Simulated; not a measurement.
# Si3P2: a trial structure relaxed

Where does this trial cell of Si3P2 go when cell and atoms are let free?

Computed with an electronic-structure code (DFT PBE, scalar-relativistic, plane waves, PAW, unless a step's input says otherwise).

### Step 1. Starting point

The structure is trigonal, space group P-3m1 (No. 164). The conventional cell has a = 4.064 Å, b = 4.064 Å, c = 6.427 Å, α = 90.00°, β = 90.00°, γ = 120.00°. Si (site symmetry 3m) has 4 P at 2.48 to 2.63 Å as nearest neighbours. Around Si (site symmetry -3m) lie 6 P at 2.78 Å. Around P (site symmetry 3m) lie 7 Si at 2.48 to 2.78 Å.

As a file:

```xyz
5
Lattice="4.0638 0.0000 0.0000 -2.0319 3.5194 0.0000 0.0000 0.0000 6.4266" Properties=species:S:1:pos:R:3 pbc="T T T"
Si    2.0319    1.1731    2.2960
Si    0.0000    2.3463    4.1307
Si    0.0000    0.0000    0.0000
P     2.0319    1.1731    4.9295
P     0.0000    2.3463    1.4972
```

The cell is invented: species swapped into a database cell of Mg3As2 (P-3m1, No. 164), with Si on the Mg sites and P on the As sites. The dimensions are guesses.

### Step 2. Probe: one point on a coarse mesh

input.yaml reads:

```yaml
crystal:
  lattice:
    - [4.06384208, 0.0, 0.0]
    - [-2.03192104, 3.51939048, 0.0]
    - [0.0, 0.0, 6.42662926]
  atoms:
    - { symbol: Si, position: [0.66666667, 0.33333333, 0.35725731] }
    - { symbol: Si, position: [0.33333333, 0.66666667, 0.64274269] }
    - { symbol: Si, position: [0.0, 0.0, 0.0] }
    - { symbol: P, position: [0.66666667, 0.33333333, 0.76703906] }
    - { symbol: P, position: [0.33333333, 0.66666667, 0.23296094] }
basis:
  ecutwfc: 420
kpoints:
  mp_grid: { grid: [6, 6, 4] }
hamiltonian:
  xc: pbe
scf:
  occupations: { method: gaussian, width: 0.1 }
  lower_state_search: "off"
output:
  forces: true
  stress: true
  eigenvalues: true
```

The run is started by

```bash
> dft run input.yaml --threads 1 --pin off --max-ram 2560MiB --backend cpu --events-out ev --progress --plain --runs-dir out
```

Standard output, cut to the lines that bear on the results:

```text
Warning: RAYON_NUM_THREADS=1 ignored (pool sized by the plan → 1); use --threads N
[...]
Pseudopotentials: kind: paw
Pseudopotential: Si, paw, valence charge 4, recommended cutoff 420 eV (normal), Si.paw
Pseudopotential: P, paw, valence charge 5, recommended cutoff 420 eV (normal), P.paw
Functional definition: PBE
[...]
Crystal: 5 atoms, lattice volume = 91.915 Å³
Basis set: ecut = 420 eV, 1797 PW (Γ), exchange–correlation on 60×60×90 points (8 copies of the dense FFT grid, shifted against one another)
Bands: 16, of which v1, the nominal top of the filled ones, is band 11 counted from 1 (10 counted from 0)
Symmetry: 12 space group operations
Space group: P-3m1 (ITA 164), of the structure as read, at distance tolerance 4.5e-5 Å
k-points: 24 of 144
[...]
SCF iter   1: F=—  HF=-3415.997303 eV  |F-HF|=—  |Δ(HF+E_count)|=         —  Δρ=2.96e-3  dr2=1.58e-2  ethr=1.77e-3  ⟨swp⟩=7.1  Hψ=2585  notcnv=0
[...]
SCF iter   7: F=-3415.993729 eV  HF=-3415.993729 eV  |F-HF|=1.04e-10  |Δ(HF+E_count)|=   3.99e-8  Δρ=1.91e-6  dr2=8.85e-9  ethr=4.55e-10  ⟨swp⟩=7.8  Hψ=2044  notcnv=0
[...]
SCF converged after 7 iterations
Free energy (F): -3415.993729 eV
[...]
E sigma→0 (E₀):  -3415.984631 eV
Entropy (-TS):   -0.018196 eV (-3.639 meV/atom)
Fermi energy:    7.932758 eV
[...]
--- Forces (eV/Å), atoms counted from 1 ---
  atom   1  Si    -0.00000000    -0.00000000     0.22050316
  atom   2  Si     0.00000000     0.00000000    -0.22050316
  atom   3  Si    -0.00000000     0.00000000     0.00000000
  atom   4  P      0.00000000    -0.00000000     0.15338996
  atom   5  P      0.00000000     0.00000000    -0.15338996
[...]
--- Stress (GPa, compression-positive) ---
       -4.353195       0.000000      -0.000000
       -0.000000      -4.353195       0.000000
       -0.000000       0.000000      -5.383007
  P = ⅓ Tr σ = -4.6965 GPa (-46.965 kbar)
--- Band table (eV; the first three rows and the last of 24) ---
  k-point 0: bands = ["-6.0907", "-4.0223", "-1.1101", "4.2305", "4.2305", "4.3463", "5.0229", "5.3759", "5.3759", "6.0804", "7.4672", "7.4672", "7.8873", "9.2605", "9.2605", "9.7351"]
[...]
```

It took 0.97 s on 1 thread of AMD EPYC 9R45 (Zen 5), shared host; peak memory 0.39 GiB.

Read-out: pressure -4.7 GPa, largest force 0.22 eV/Å, gap on this mesh none (metal). A cheap, loose relaxation comes first.

### Step 3. Rough relaxation on the coarse mesh

Edit input.yaml of step 2 so:

```diff
@@ -24 +24,6 @@
   eigenvalues: true
+relax:
+  adjacent_minimum: "off"
+  f_tol: 0.04
+  max_steps: 70
+  cell: { stress_tol: 0.4 }
```

The run is started by

```bash
> dft run input.yaml --threads 1 --pin off --max-ram 2560MiB --backend cpu --events-out ev --progress --plain --runs-dir out
```

Standard output:

```text
Warning: RAYON_NUM_THREADS=1 ignored (pool sized by the plan → 1); use --threads N
Engine: dft, x86_64-unknown-linux-gnu
[... 4 set-up lines as earlier in the session ...]
  parameter kappa = 0.804
  parameter beta = 0.06672455060314922
  exchange = pbe_x(kappa = kappa, mu = beta*pi^2/3)
  correlation = pbe_c(beta = beta)
Crystal: 5 atoms, lattice volume = 91.915 Å³
Basis set: ecut = 420 eV, 1797 PW (Γ), exchange–correlation on 60×60×90 points (8 copies of the dense FFT grid, shifted against one another)
Bands: 16, of which v1, the nominal top of the filled ones, is band 11 counted from 1 (10 counted from 0)
[... 2 set-up lines as earlier in the session ...]
k-points: 24 of 144
Non-local potential: Si, projectors of the file, l = 0: 2, l = 1: 2, l = 2: 2
Non-local potential: P, projectors of the file, l = 0: 2, l = 1: 2, l = 2: 2
PAW form: soft (Blöchl's): semilocal exchange-correlation on the pseudo side does not see the compensation charge
PAW one-centre angular grid: Si, 110 points (default); XC on 64 Gauss nodes
PAW one-centre angular grid: P, 110 points (default); XC on 64 Gauss nodes
Initial density: superposition of atomic densities (neutral atoms: chi_scale 0, normalization atom), corrected by the library's trained network
Initial wavefunctions: pseudopotential atomic-orbital guess
Functional: x = pbe(κ = 0.804, μ = 0.2195149727645171), c = pbe(β = 0.06672455060314922)
SCF iter   1: F=—  HF=-3415.997303 eV  |F-HF|=—  |Δ(HF+E_count)|=         —  Δρ=2.96e-3  dr2=1.58e-2  ethr=1.77e-3  ⟨swp⟩=7.1  Hψ=2585  notcnv=0
preconditioner: auto → Kerker (q_TF=auto, 2.150 Å⁻¹)  [metal: Δε(μ)=0.023 eV  Ē_g=7.681 eV  σ=0.100 eV  W_gap=0.13  n_scr=22 (ndim 8)  ℏωp=18.2 eV  f_vac=0.000  D(μ)=3.50/eV (n_scr^D=22)]
SCF iter   2: F=—  HF=-3415.994442 eV  |F-HF|=—  |Δ(HF+E_count)|=   2.86e-3  Δρ=1.55e-3  dr2=3.58e-3  ethr=7.17e-5  ⟨swp⟩=1.8  Hψ=669  notcnv=0
SCF iter   3: F=—  HF=-3415.993723 eV  |F-HF|=—  |Δ(HF+E_count)|=   7.19e-4  Δρ=3.42e-4  dr2=1.66e-4  ethr=1.63e-5  ⟨swp⟩=2.3  Hψ=627  notcnv=0
SCF iter   4: F=—  HF=-3415.993708 eV  |F-HF|=—  |Δ(HF+E_count)|=   1.50e-5  Δρ=8.08e-5  dr2=9.06e-6  ethr=7.56e-7  ⟨swp⟩=2.3  Hψ=632  notcnv=0
SCF iter   5: F=—  HF=-3415.993728 eV  |F-HF|=—  |Δ(HF+E_count)|=   2.02e-5  Δρ=2.54e-5  dr2=9.95e-7  ethr=4.12e-8  ⟨swp⟩=2.6  Hψ=623  notcnv=0
SCF iter   6: F=—  HF=-3415.993729 eV  |F-HF|=—  |Δ(HF+E_count)|=   5.23e-7  Δρ=6.78e-6  dr2=1.22e-7  ethr=4.52e-9  ⟨swp⟩=2.5  Hψ=631  notcnv=0
SCF iter   7: F=-3415.993729 eV  HF=-3415.993729 eV  |F-HF|=1.17e-10  |Δ(HF+E_count)|=   3.99e-8  Δρ=1.91e-6  dr2=8.81e-9  ethr=4.55e-10  ⟨swp⟩=7.8  Hψ=2046  notcnv=0
SCF 1 converged in 7 iterations: F = -3415.993729 eV  dr2 = 8.81e-9
relax step   1: F+E_penalty+E_count = -3415.99372904 eV  Δ(F+E_penalty+E_count) = +0.000e0 eV  max|allowed force component| = 2.205e-1 eV/Å  Δτ_max = 0.0000 Å  P = -4.696 GPa  Ω = 91.915 Å³  (7 SCF iters, dr2 threshold 1.00e-7 eV, accepted)
Crystal: 5 atoms, lattice volume = 84.354 Å³
Basis set: ecut = 420 eV, 1677 PW (Γ), exchange–correlation on 60×60×90 points (8 copies of the dense FFT grid, shifted against one another)
Initial density: handed on by an earlier stage of this run
Initial wavefunctions: those handed on with the density
iter 1 solved again at ethr=5.78e-5 eV; its pass at ethr=3.10e-3 eV (dr2=1.27e-2 eV) is discarded
SCF iter   1: F=—  HF=-3416.196268 eV  |F-HF|=—  |Δ(HF+E_count)|=         —  Δρ=3.73e-3  dr2=1.24e-2  ethr=5.78e-5  ⟨swp⟩=2.2  Hψ=3251  notcnv=0
preconditioner: auto → Kerker (q_TF=auto, 2.181 Å⁻¹)  [metal: Δε(μ)=0.047 eV  Ē_g=8.019 eV  σ=0.100 eV  W_gap=0.26  n_scr=22 (ndim 8)  ℏωp=19.0 eV  f_vac=0.000  D(μ)=3.52/eV (n_scr^D=34)]
SCF iter   2: F=—  HF=-3416.194327 eV  |F-HF|=—  |Δ(HF+E_count)|=   1.94e-3  Δρ=2.16e-3  dr2=3.87e-3  ethr=5.64e-5  ⟨swp⟩=1.0  Hψ=384  notcnv=0
SCF iter   3: F=—  HF=-3416.193702 eV  |F-HF|=—  |Δ(HF+E_count)|=   6.26e-4  Δρ=2.59e-4  dr2=6.20e-5  ethr=1.76e-5  ⟨swp⟩=2.8  Hψ=665  notcnv=0
SCF iter   4: F=—  HF=-3416.193718 eV  |F-HF|=—  |Δ(HF+E_count)|=   1.68e-5  Δρ=5.76e-5  dr2=6.10e-6  ethr=2.82e-7  ⟨swp⟩=2.5  Hψ=602  notcnv=0
SCF iter   5: F=—  HF=-3416.193719 eV  |F-HF|=—  |Δ(HF+E_count)|=   1.04e-6  Δρ=2.09e-5  dr2=6.46e-7  ethr=2.77e-8  ⟨swp⟩=2.2  Hψ=545  notcnv=0
SCF iter   6: F=-3416.193720 eV  HF=-3416.193720 eV  |F-HF|=1.67e-8  |Δ(HF+E_count)|=   2.46e-7  Δρ=4.33e-6  dr2=5.25e-8  ethr=2.27e-9  ⟨swp⟩=7.1  Hψ=1983  notcnv=0
SCF 2 converged in 6 iterations: F = -3416.193720 eV  dr2 = 5.25e-8
relax step   2: F+E_penalty+E_count = -3416.19371972 eV  Δ(F+E_penalty+E_count) = -2.000e-1 eV  max|allowed force component| = 2.525e-1 eV/Å  Δτ_max = 0.0862 Å  P = -1.720 GPa  Ω = 84.354 Å³  energy of the carried Pulay correction = +9.998e-4 eV  (6 SCF iters, dr2 threshold 5.00e-7 eV, accepted)
Crystal: 5 atoms, lattice volume = 78.997 Å³
Basis set: ecut = 420 eV, 1555 PW (Γ), exchange–correlation on 60×60×90 points (8 copies of the dense FFT grid, shifted against one another)
iter 1 solved again at ethr=6.56e-5 eV; its pass at ethr=3.10e-3 eV (dr2=1.44e-2 eV) is discarded
SCF iter   1: F=—  HF=-3416.247329 eV  |F-HF|=—  |Δ(HF+E_count)|=         —  Δρ=4.53e-3  dr2=1.44e-2  ethr=6.56e-5  ⟨swp⟩=2.0  Hψ=3121  notcnv=0
preconditioner: auto → Kerker (q_TF=auto, 2.205 Å⁻¹)  [metal: Δε(μ)=0.036 eV  Ē_g=8.324 eV  σ=0.100 eV  W_gap=0.19  n_scr=22 (ndim 8)  ℏωp=19.6 eV  f_vac=0.000  D(μ)=4.24/eV (n_scr^D=34)]
SCF iter   2: F=—  HF=-3416.245227 eV  |F-HF|=—  |Δ(HF+E_count)|=   2.10e-3  Δρ=2.65e-3  dr2=4.39e-3  ethr=6.56e-5  ⟨swp⟩=1.0  Hψ=384  notcnv=0
SCF iter   3: F=—  HF=-3416.244530 eV  |F-HF|=—  |Δ(HF+E_count)|=   6.97e-4  Δρ=2.83e-4  dr2=5.39e-5  ethr=2.00e-5  ⟨swp⟩=2.1  Hψ=653  notcnv=0
SCF iter   4: F=—  HF=-3416.244527 eV  |F-HF|=—  |Δ(HF+E_count)|=   2.75e-6  Δρ=4.04e-5  dr2=1.73e-6  ethr=2.45e-7  ⟨swp⟩=2.0  Hψ=543  notcnv=0
SCF iter   5: F=-3416.244527 eV  HF=-3416.244527 eV  |F-HF|=4.82e-8  |Δ(HF+E_count)|=   2.37e-7  Δρ=1.37e-5  dr2=2.72e-7  ethr=2.27e-9  ⟨swp⟩=6.3  Hψ=1967  notcnv=0
SCF 3 converged in 5 iterations: F = -3416.244527 eV  dr2 = 2.72e-7
relax step   3: F+E_penalty+E_count = -3416.24452709 eV  Δ(F+E_penalty+E_count) = -5.081e-2 eV  max|allowed force component| = 1.495e-1 eV/Å  Δτ_max = 0.0802 Å  P = +1.629 GPa  Ω = 78.997 Å³  energy of the carried Pulay correction = +1.762e-3 eV  (5 SCF iters, dr2 threshold 5.00e-7 eV, accepted)
[... from here on, the SCF cycles and remarks between the steps are left out ...]
relax step   4: F+E_penalty+E_count = -3416.26535786 eV  Δ(F+E_penalty+E_count) = -2.083e-2 eV  max|allowed force component| = 1.009e-1 eV/Å  Δτ_max = 0.0267 Å  P = +0.730 GPa  Ω = 80.286 Å³  energy of the carried Pulay correction = +1.574e-3 eV  (5 SCF iters, dr2 threshold 5.00e-7 eV, accepted)
relax step   5: F+E_penalty+E_count = -3416.18007998 eV  Δ(F+E_penalty+E_count) = +8.528e-2 eV  max|allowed force component| = 1.120e0 eV/Å  Δτ_max = 0.1080 Å  P = +0.909 GPa  Ω = 83.237 Å³  energy of the carried Pulay correction = +1.155e-3 eV  (5 SCF iters, dr2 threshold 5.00e-7 eV, rejected (line search))
relax step   6: F+E_penalty+E_count = -3416.28568442 eV  Δ(F+E_penalty+E_count) = -2.033e-2 eV  max|allowed force component| = 1.412e-1 eV/Å  Δτ_max = 0.0118 Å  P = -0.263 GPa  Ω = 81.899 Å³  energy of the carried Pulay correction = +1.343e-3 eV  (7 SCF iters, accepted)
relax step   7: F+E_penalty+E_count = -3416.32001402 eV  Δ(F+E_penalty+E_count) = -3.433e-2 eV  max|allowed force component| = 4.740e-1 eV/Å  Δτ_max = 0.0210 Å  P = -0.937 GPa  Ω = 83.581 Å³  energy of the carried Pulay correction = +1.107e-3 eV  (5 SCF iters, dr2 threshold 5.00e-7 eV, accepted)
relax step   8: F+E_penalty+E_count = -3416.40910758 eV  Δ(F+E_penalty+E_count) = -8.909e-2 eV  max|allowed force component| = 8.379e-1 eV/Å  Δτ_max = 0.1008 Å  P = +1.156 GPa  Ω = 81.348 Å³  energy of the carried Pulay correction = +1.422e-3 eV  (6 SCF iters, dr2 threshold 5.00e-7 eV, accepted)
relax step   9: F+E_penalty+E_count = -3416.56749398 eV  Δ(F+E_penalty+E_count) = -1.584e-1 eV  max|allowed force component| = 7.917e-1 eV/Å  Δτ_max = 0.1940 Å  P = +1.367 GPa  Ω = 80.345 Å³  energy of the carried Pulay correction = +1.566e-3 eV  (6 SCF iters, dr2 threshold 5.00e-7 eV, accepted)
relax step  10: F+E_penalty+E_count = -3416.73239392 eV  Δ(F+E_penalty+E_count) = -1.649e-1 eV  max|allowed force component| = 4.887e-1 eV/Å  Δτ_max = 0.1945 Å  P = +1.938 GPa  Ω = 78.777 Å³  energy of the carried Pulay correction = +1.794e-3 eV  (6 SCF iters, dr2 threshold 5.00e-7 eV, accepted)
relax step  11: F+E_penalty+E_count = -3416.85664216 eV  Δ(F+E_penalty+E_count) = -1.242e-1 eV  max|allowed force component| = 3.733e-1 eV/Å  Δτ_max = 0.1962 Å  P = +0.737 GPa  Ω = 79.680 Å³  energy of the carried Pulay correction = +1.662e-3 eV  (6 SCF iters, dr2 threshold 5.00e-7 eV, accepted)
relax step  12: F+E_penalty+E_count = -3416.90627268 eV  Δ(F+E_penalty+E_count) = -4.963e-2 eV  max|allowed force component| = 8.114e-2 eV/Å  Δτ_max = 0.1424 Å  P = +1.045 GPa  Ω = 80.131 Å³  energy of the carried Pulay correction = +1.597e-3 eV  (6 SCF iters, dr2 threshold 5.00e-7 eV, accepted)
relax step  13: F+E_penalty+E_count = -3416.89780888 eV  Δ(F+E_penalty+E_count) = +8.464e-3 eV  max|allowed force component| = 5.472e-2 eV/Å  Δτ_max = 0.0316 Å  P = -2.051 GPa  Ω = 83.234 Å³  energy of the carried Pulay correction = +1.155e-3 eV  (6 SCF iters, dr2 threshold 5.00e-7 eV, rejected (line search))
relax step  14: F+E_penalty+E_count = -3416.91373587 eV  Δ(F+E_penalty+E_count) = -7.463e-3 eV  max|allowed force component| = 9.522e-3 eV/Å  Δτ_max = 0.0254 Å  P = +0.029 GPa  Ω = 81.033 Å³  energy of the carried Pulay correction = +1.467e-3 eV  (7 SCF iters, accepted)
relax step  15: F+E_penalty+E_count = -3416.91416170 eV  Δ(F+E_penalty+E_count) = -4.258e-4 eV  max|allowed force component| = 3.314e-2 eV/Å  Δτ_max = 0.0051 Å  P = -0.054 GPa  Ω = 81.058 Å³  energy of the carried Pulay correction = +1.463e-3 eV  (4 SCF iters, dr2 threshold 4.52e-7 eV, accepted)
Basis set: ecut = 420 eV, 1583 PW (Γ), exchange–correlation on 60×60×72 points (8 copies of the dense FFT grid, shifted against one another)
Initial wavefunctions: pseudopotential atomic-orbital guess (no wavefunctions were taken with the density)
iter 1 solved again at ethr=2.29e-7 eV; its pass at ethr=3.10e-3 eV (dr2=5.05e-5 eV) is discarded
SCF iter   1: F=—  HF=-3416.916378 eV  |F-HF|=—  |Δ(HF+E_count)|=         —  Δρ=1.21e-4  dr2=1.14e-6  ethr=2.29e-7  ⟨swp⟩=3.0  Hψ=3638  notcnv=0
preconditioner: auto → Kerker (q_TF=auto, 2.195 Å⁻¹)  [metal: Δε(μ)=0.065 eV  Ē_g=8.306 eV  σ=0.100 eV  W_gap=0.33  n_scr=20 (ndim 8)  ℏωp=19.3 eV  f_vac=0.000  D(μ)=1.96/eV (n_scr^D=8)]
SCF iter   2: F=—  HF=-3416.916379 eV  |F-HF|=—  |Δ(HF+E_count)|=   6.04e-7  Δρ=6.42e-5  dr2=3.60e-7  ethr=5.20e-9  ⟨swp⟩=2.6  Hψ=671  notcnv=0
SCF iter   3: F=—  HF=-3416.916382 eV  |F-HF|=—  |Δ(HF+E_count)|=   3.18e-6  Δρ=3.09e-6  dr2=1.45e-8  ethr=1.64e-9  ⟨swp⟩=2.0  Hψ=654  notcnv=0
SCF iter   4: F=-3416.916382 eV  HF=-3416.916382 eV  |F-HF|=2.11e-9  |Δ(HF+E_count)|=   1.20e-8  Δρ=1.26e-6  dr2=2.83e-9  ethr=1.45e-11  ⟨swp⟩=6.5  Hψ=1961  notcnv=0
SCF 16 converged in 4 iterations: F = -3416.916382 eV  dr2 = 2.83e-9
relax step  16: F+E_penalty+E_count = -3416.91638174 eV  Δ(F+E_penalty+E_count) = -2.220e-3 eV  max|allowed force component| = 3.311e-2 eV/Å  Δτ_max = 0.0000 Å  P = -0.007 GPa  Ω = 81.058 Å³  stress off target by 1.61e-1 GPa  SCF on the basis re-selected at this cell (its energy is not comparable with the rows above)  (4 SCF iters)
basis re-selected at this cell: Δ(F+E_penalty+E_count) = -2.220e-3 eV, ΔP = +0.046 GPa vs the last step (what re-selecting the basis moved, of the pressure what is left beyond the Pulay correction that the steps carried, after the strain that the cell walked since its last selection, with what the two solves' SCF thresholds leave and, on support functions, any second-order correction that the steps lacked; it is no measure of the basis error at this ecutwfc). The dense FFT grid was sized anew with the basis: this SCF ran on 30×30×36 points, the steps before it on 30×30×45, so part of this shift can come from that change (see relax.cell in the input reference). This SCF's stress stands 1.61e-1 GPa from its target on what of the cell is left free (relax.cell.stress_tol is 4.00e-1 GPa) and its largest allowed force component is 3.31e-2 eV/Å (relax.f_tol is 4.00e-2 eV/Å): within both
SCF converged after 4 iterations
Free energy (F): -3416.916382 eV
Harris-Foulkes:  -3416.916382 eV  (|F-HF|=2.11e-9)
Internal energy: -3416.906574 eV  (E = F + TS)
E sigma→0 (E₀):  -3416.911478 eV
Entropy (-TS):   -0.009808 eV (-1.962 meV/atom)
Fermi energy:    9.315396 eV
--- Per-component energies (eV) ---
  E_band       = 71.662209
  E_kinetic    = 263.080328
  E_local      = -133.344932  (includes V_loc(G=0)·N_el)
  E_nonlocal   = 143.419607
  E_hartree    = 41.921152
  E_xc         = -290.773039
  E_vxc        = -264.797195  (∫ρ·V_xc dr)
  E_paw        = -2674.853202  (= ΣΔE_a)
  E_vpaw       = -20.538455  (= ΣTr[D̂ρ^β])
  E_aug_tail   = 0.000028  (compensation charges beyond the density's cutoff)
  E_ewald      = -766.356515
  E_smearing   = -0.009808  (= −TS)
  E_closure    = -0.000000  (closes the sum)
  Σ components = -3416.916382   (vs F -3416.916382, Δ=0.00e0)
--- Forces (eV/Å), atoms counted from 1 ---
  atom   1  Si     0.00000000    -0.00000000     0.03311128
  atom   2  Si     0.00000000     0.00000000    -0.03311128
  atom   3  Si     0.00000000    -0.00000000     0.00000000
  atom   4  P      0.00000000    -0.00000000    -0.02469390
  atom   5  P     -0.00000000     0.00000000     0.02469390
  max |Σ_I F_I| component: 3.70e-17 eV/Å
--- Stress (GPa, compression-positive) ---
       -0.091934       0.000000      -0.000000
        0.000000      -0.091934      -0.000000
       -0.000000      -0.000000       0.161447
  P = ⅓ Tr σ = -0.0075 GPa (-0.075 kbar)
--- Band table (eV; the first three rows and the last of 24) ---
  k-point 0: bands = ["-5.6660", "-1.1761", "1.3930", "2.9890", "4.1361", "4.1361", "5.6988", "5.6988", "5.7813", "7.2125", "7.9896", "7.9896", "8.8958", "11.2014", "11.2014", "11.7594"]
  k-point 1: bands = ["-5.3807", "-2.3707", "2.2796", "4.0865", "4.4148", "4.4148", "5.3369", "5.7788", "5.7788", "6.3972", "7.1866", "7.1866", "10.2362", "10.2362", "10.4018", "11.2791"]
  k-point 2: bands = ["-4.9064", "-3.3961", "3.2986", "3.5823", "4.9395", "4.9395", "5.5850", "5.5850", "6.1864", "6.6049", "6.6049", "7.4450", "7.9656", "9.5371", "9.5371", "11.7363"]
  k-point 23: bands = ["-2.5608", "-2.5608", "-0.3253", "-0.3253", "-0.0985", "3.1774", "7.8062", "7.8062", "8.1825", "9.1962", "9.1962", "10.2277", "10.2277", "10.6730", "11.8756", "11.8756"]
--- Relaxed structure (15 steps of the walk, 13 accepted, 1 SCFs on fresh bases) ---
  F+E_penalty+E_count = -3416.91638174 eV   max|allowed force component| = 3.311e-2 eV/Å   (the final SCF, on the basis selected at the relaxed cell)
  cell:  # Å, volume = 81.0576 Å³
    - [4.349200997831655, 9.249399297259591e-34, -8.326946492444038e-17]
    - [-2.1746004989158276, 3.7665185502868432, 4.163473246222017e-17]
    - [-1.3168375371878782e-16, 8.7534398590262e-33, 4.948163498715204]
  atoms:
    - { symbol: Si, position: [0.6666666666666666, 0.3333333333333333, 0.2432041857330868] }
    - { symbol: Si, position: [0.3333333333333333, 0.6666666666666666, 0.7567958142669129] }
    - { symbol: Si, position: [1.1043518148523302e-33, 2.553758421271832e-35, -7.557967849440032e-19] }
    - { symbol: P, position: [0.6666666666666666, 0.3333333333333333, 0.7559080471931193] }
    - { symbol: P, position: [0.3333333333333333, 0.6666666666666666, 0.24409195280688037] }
```

Run time: 15 s. Hardware: 1 thread of AMD EPYC 9R45 (Zen 5), shared host; peak memory 0.42 GiB.

Step by step:

```
step  E - E(step 1) (eV/cell)  largest force component (eV/Å)  pressure (GPa)  volume (Å³)
   1                   0.0000                          0.2205           -4.70        91.92
   2                  -0.2000                          0.2525           -1.72        84.35
   3                  -0.2508                          0.1495            1.63        79.00
   4                  -0.2716                          0.1009            0.73        80.29
   5                  -0.1864                          1.1195            0.91        83.24
   6                  -0.2920                          0.1412           -0.26        81.90
   7                  -0.3263                          0.4740           -0.94        83.58
   8                  -0.4154                          0.8379            1.16        81.35
   9                  -0.5738                          0.7917            1.37        80.34
  10                  -0.7387                          0.4887            1.94        78.78
  11                  -0.8629                          0.3733            0.74        79.68
  12                  -0.9125                          0.0811            1.04        80.13
  13                  -0.9041                          0.0547           -2.05        83.23
  14                  -0.9200                          0.0095            0.03        81.03
  15                  -0.9204                          0.0331           -0.05        81.06
  16                  -0.9227                          0.0331           -0.01        81.06
```

Step 1 is the start. Step 16 repeats the geometry before it on a plane-wave basis chosen anew for that cell, so its energy need not be comparable with the rows above. Steps 5, 13 were tried and not accepted.

|  | before | after | change |
| --- | --- | --- | --- |
| a (Å) | 4.064 | 4.349 | +7.0 % |
| b (Å) | 4.064 | 4.349 | +7.0 % |
| c (Å) | 6.427 | 4.948 | -23.0 % |
| volume (Å³/atom) | 18.38 | 16.21 | -11.8 % |
| shortest distance (Å) | 2.479 | 2.411 | -2.7 % |
| space group (0.01 Å) | P-3m1 | P-3m1 | same |

The run keeps the 12 symmetry operations of the start, so it could not have lowered the symmetry.

[end of part 1 of 2]
